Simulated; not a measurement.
# AgCl: single points about a listed cell

A set of self-consistent runs on AgCl under random distortions, distortions that keep the symmetry, to map its energy surface near the listed cell.

Computed with an electronic-structure code (DFT PBE, scalar-relativistic, plane waves, PAW, unless a step's input says otherwise).

1 further run of the same task is left out (set aside as unsound or not needed).

## (1) Starting point

Symmetry: Fm-3m, No. 225, cubic system. The conventional cell has a = 5.546 Å, b = 5.546 Å, c = 5.546 Å, α = 90.00°, β = 90.00°, γ = 90.00°. Ag (site symmetry m-3m) is surrounded by 6 Cl at 2.77 Å. Around Cl (site symmetry m-3m) lie 6 Ag at 2.77 Å.

As a file:

```xyz
2
Lattice="0.0000 2.7731 2.7731 2.7732 0.0000 2.7732 2.7732 2.7731 0.0000" Properties=species:S:1:pos:R:3 pbc="T T T"
Ag    2.7732    2.7731    2.7732
Cl    0.0000    0.0000    0.0000
```

The structure comes from the Crystallography Open Database.

## (2) A random distortion, cell strained

The change: strain xx, yy, zz, yz, xz, xy = -0.4, +2.3, -0.9, +0.8, -0.9, +1.3 %; atoms moved by 0.15 Å root mean square, at most 0.15 Å.

input.yaml reads:

```yaml
crystal:
  lattice:
    - [0.010260655, 2.861280707, 2.77093148]
    - [2.7371822445, 0.058347076, 2.722845059]
    - [2.7975814515, 2.873593493, -0.002052131]
  atoms:
    - { symbol: Ag, position: [0.4680688026, 0.4800551719, 0.5169121757] }
    - { symbol: Cl, position: [0.0319311974, 0.0199448281, -0.0169121757] }
basis:
  ecutwfc: 420
kpoints:
  mp_grid: { grid: [8, 8, 8] }
hamiltonian:
  xc: pbe
scf:
  occupations: { method: gaussian, width: 0.02 }
output:
  forces: true
  stress: true
  eigenvalues: true
```

Run with:

```sh
$ dft run input.yaml --threads 1 --pin off --max-ram 1331MiB --backend cpu --events-out ev --progress --plain --runs-dir out
```

Standard output, shortened:

```text
Warning: RAYON_NUM_THREADS=1 ignored (pool sized by the plan → 1); use --threads N
[...]
Pseudopotentials: kind: paw
Pseudopotential: Ag, paw, valence charge 19, recommended cutoff 420 eV (normal), Ag.paw
Pseudopotential: Cl, paw, valence charge 7, recommended cutoff 420 eV (normal), Cl.paw
Functional definition: PBE
[...]
Crystal: 2 atoms, lattice volume = 43.074 Å³
Basis set: ecut = 420 eV, 863 PW (Γ), exchange–correlation on 54×54×54 points (8 copies of the dense FFT grid, shifted against one another)
Bands: 17, of which v1, the nominal top of the filled ones, is band 13 counted from 1 (12 counted from 0)
Symmetry: 1 space group operations
Space group: P1 (ITA 1), of the structure as read, at distance tolerance 3.5e-5 Å
k-points: 260 of 512 (time reversal used)
[...]
SCF iter   1: F=—  HF=-8670.815548 eV  |F-HF|=—  |Δ(HF+E_count)|=         —  Δρ=8.33e-4  dr2=2.59e-4  ethr=1.77e-3  ⟨swp⟩=5.2  Hψ=22176  notcnv=0
[...]
SCF iter   6: F=-8670.816496 eV  HF=-8670.816496 eV  |F-HF|=9.07e-9  |Δ(HF+E_count)|=   2.50e-7  Δρ=4.24e-6  dr2=5.38e-9  ethr=3.85e-10  ⟨swp⟩=5.0  Hψ=18991  notcnv=0
[...]
SCF converged after 6 iterations
Free energy (F): -8670.816496 eV
[...]
E sigma→0 (E₀):  -8670.816496 eV
Fermi energy:    8.458999 eV
[...]
--- Forces (eV/Å), atoms counted from 1 ---
  atom   1  Ag    -0.00295892     0.04161284     0.62663213
  atom   2  Cl     0.00295515    -0.04160405    -0.62659412
[...]
--- Stress (GPa, compression-positive) ---
        1.466318      -0.133451      -0.031412
       -0.133451       1.128618      -0.464073
       -0.031412      -0.464073       6.201767
  P = ⅓ Tr σ = 2.9322 GPa (29.322 kbar)
--- Band table (eV; the first three rows and the last of 260) ---
  k-point 0: bands = ["-81.7747", "-45.3272", "-45.3049", "-45.3007", "-7.2058", "4.4567", "4.8786", "4.9642", "5.5442", "5.5655", "6.2295", "6.3148", "6.6589", "8.8993", "18.0529", "18.2735", "18.6680"]
[...]
```

Run time: 12 s. Hardware: 1 thread of an x86-64 CPU, shared host; peak memory 0.55 GiB.

## (3) A distortion that keeps the symmetry

Against the listed cell: strain xx, yy, zz, yz, xz, xy = +2.9, +2.9, +2.9, +0.0, +0.0, +0.0 %.

input.yaml reads:

```yaml
crystal:
  lattice:
    - [0.0, 2.8543201005, 2.8543201005]
    - [2.8543201005, 0.0, 2.8543201005]
    - [2.8543201005, 2.8543201005, 0.0]
  atoms:
    - { symbol: Ag, position: [0.5, 0.5, 0.5] }
    - { symbol: Cl, position: [0.0, 0.0, 0.0] }
basis:
  ecutwfc: 420
kpoints:
  mp_grid: { grid: [8, 8, 8] }
hamiltonian:
  xc: pbe
scf:
  occupations: { method: gaussian, width: 0.02 }
output:
  forces: true
  stress: true
  eigenvalues: true
  populations: true
```

Run with:

```sh
$ dft run input.yaml --threads 1 --pin off --max-ram 1331MiB --backend cpu --events-out ev --progress --plain --runs-dir out
```

Standard output, shortened:

```text
Warning: RAYON_NUM_THREADS=1 ignored (pool sized by the plan → 1); use --threads N
[...]
Pseudopotentials: kind: paw
Pseudopotential: Ag, paw, valence charge 19, recommended cutoff 420 eV (normal), Ag.paw
Pseudopotential: Cl, paw, valence charge 7, recommended cutoff 420 eV (normal), Cl.paw
Functional definition: PBE
[...]
Crystal: 2 atoms, lattice volume = 46.509 Å³
Basis set: ecut = 420 eV, 893 PW (Γ), exchange–correlation on 54×54×54 points (8 copies of the dense FFT grid, shifted against one another)
Bands: 17, of which v1, the nominal top of the filled ones, is band 13 counted from 1 (12 counted from 0)
Symmetry: 48 space group operations
Space group: Fm-3m (ITA 225), of the structure as read, at distance tolerance 3.6e-5 Å
k-points: 29 of 512
[...]
SCF iter   1: F=—  HF=-8670.883297 eV  |F-HF|=—  |Δ(HF+E_count)|=         —  Δρ=2.75e-4  dr2=1.19e-5  ethr=1.77e-3  ⟨swp⟩=5.1  Hψ=2362  notcnv=0
[...]
SCF iter   6: F=-8670.884114 eV  HF=-8670.884114 eV  |F-HF|=1.60e-9  |Δ(HF+E_count)|=   2.06e-8  Δρ=2.11e-6  dr2=1.33e-9  ethr=3.85e-10  ⟨swp⟩=4.0  Hψ=1572  notcnv=0
[...]
SCF converged after 6 iterations
Free energy (F): -8670.884114 eV
[...]
E sigma→0 (E₀):  -8670.884114 eV
Fermi energy:    7.175984 eV
[...]
--- Forces (eV/Å), atoms counted from 1 ---
  atom   1  Ag     0.00000000    -0.00000000     0.00000000
  atom   2  Cl    -0.00000000     0.00000000     0.00000000
[...]
--- Stress (GPa, compression-positive) ---
       -1.882622       0.000000       0.000000
        0.000000      -1.882622       0.000000
        0.000000      -0.000000      -1.882622
  P = ⅓ Tr σ = -1.8826 GPa (-18.826 kbar)
--- Band table (eV; the first three rows and the last of 29) ---
  k-point 0: bands = ["-82.7515", "-46.2874", "-46.2874", "-46.2874", "-7.8938", "4.5749", "4.5749", "4.5749", "4.6115", "4.6115", "4.7309", "4.7309", "4.7309", "7.6496", "17.4506", "17.4506", "17.4506"]
[...]
--- Löwdin populations: 2 sites ---
  site symbol       q [e]
     0     Ag     18.4180
     1     Cl      7.5088
  spilling = 0.002817 (of n_electrons = 26.000000)
```

Wall time 1.5 s (1 thread of an x86-64 CPU, shared host); peak memory 0.39 GiB.

Site by site:

```tsv
atom	Löwdin electrons
Ag1	18.42
Cl2	7.51
```

## (4) A random distortion, cell strained

What differs from the listed cell: strain xx, yy, zz, yz, xz, xy = -2.7, -1.5, -2.4, -0.4, +1.0, +0.0 %; atoms moved by 0.06 Å root mean square, at most 0.06 Å.

input.yaml reads:

```yaml
crystal:
  lattice:
    - [0.027121407, 2.720349224, 2.695446337]
    - [2.7269215895, -0.011037137, 2.733604881]
    - [2.6985799965, 2.730166175, 0.017304456]
  atoms:
    - { symbol: Ag, position: [0.4920974343, 0.5185114401, 0.4928655139] }
    - { symbol: Cl, position: [0.0079025657, -0.0185114401, 0.0071344861] }
basis:
  ecutwfc: 420
kpoints:
  mp_grid: { grid: [8, 8, 8] }
hamiltonian:
  xc: pbe
scf:
  occupations: { method: gaussian, width: 0.02 }
output:
  forces: true
  stress: true
  eigenvalues: true
```

Run with:

```sh
$ dft run input.yaml --threads 1 --pin off --max-ram 1331MiB --backend cpu --events-out ev --progress --plain --runs-dir out
```

Standard output, shortened:

```text
Warning: RAYON_NUM_THREADS=1 ignored (pool sized by the plan → 1); use --threads N
[...]
Pseudopotentials: kind: paw
Pseudopotential: Ag, paw, valence charge 19, recommended cutoff 420 eV (normal), Ag.paw
Pseudopotential: Cl, paw, valence charge 7, recommended cutoff 420 eV (normal), Cl.paw
Functional definition: PBE
[...]
Crystal: 2 atoms, lattice volume = 39.885 Å³
Basis set: ecut = 420 eV, 769 PW (Γ), exchange–correlation on 54×54×54 points (8 copies of the dense FFT grid, shifted against one another)
Bands: 17, of which v1, the nominal top of the filled ones, is band 13 counted from 1 (12 counted from 0)
Symmetry: 1 space group operations
Space group: P1 (ITA 1), of the structure as read, at distance tolerance 3.4e-5 Å
k-points: 260 of 512 (time reversal used)
[...]
SCF iter   1: F=—  HF=-8670.816700 eV  |F-HF|=—  |Δ(HF+E_count)|=         —  Δρ=9.57e-4  dr2=2.73e-4  ethr=1.77e-3  ⟨swp⟩=5.4  Hψ=22161  notcnv=0
[...]
SCF iter   6: F=-8670.817389 eV  HF=-8670.817389 eV  |F-HF|=3.36e-9  |Δ(HF+E_count)|=   5.55e-8  Δρ=2.12e-6  dr2=7.22e-10  ethr=1.21e-10  ⟨swp⟩=2.0  Hψ=15257  notcnv=0
[...]
SCF converged after 6 iterations
Free energy (F): -8670.817389 eV
[...]
E sigma→0 (E₀):  -8670.817389 eV
Fermi energy:    9.749469 eV
[...]
--- Forces (eV/Å), atoms counted from 1 ---
  atom   1  Ag    -0.12982576     0.13511768    -0.11934938
  atom   2  Cl     0.12982847    -0.13512059     0.11935181
[...]
--- Stress (GPa, compression-positive) ---
        6.087732       0.133067      -0.153026
        0.133067       5.671409       0.139266
       -0.153026       0.139266       5.935574
  P = ⅓ Tr σ = 5.8982 GPa (58.982 kbar)
--- Band table (eV; the first three rows and the last of 260) ---
  k-point 0: bands = ["-80.6511", "-44.1898", "-44.1881", "-44.1874", "-6.3434", "6.2189", "6.2581", "6.2775", "6.5431", "6.5782", "6.9074", "7.0266", "7.0570", "10.1905", "19.6744", "19.9015", "20.0411"]
[...]
```

It took 11 s on 1 thread of an x86-64 CPU, shared host; peak memory 0.54 GiB.

## (5) Results

```
step                                  case  energy (meV/atom)  pressure (GPa)  largest force (eV/Å)  gap on the mesh (eV)
   2    a random distortion, cell strained               +0.0             2.9                  0.63                  0.88
   3  a distortion that keeps the symmetry              -33.8            -1.9                  0.00                  0.95
   4    a random distortion, cell strained               -0.4             5.9                  0.22                  0.88
```

Energies are counted from step 2, with the smearing taken to zero. 

In words: Among the distorted cells of the listed formula and level the largest force, 0.63 eV/Å, comes in step 2, shared by 2 atoms. Among the distorted cells of the listed formula and level the gap runs from 0.88 eV to 0.95 eV.

These are semilocal Kohn-Sham gaps, which aren't the measured quantity. Such gaps usually fall short of the measured ones.
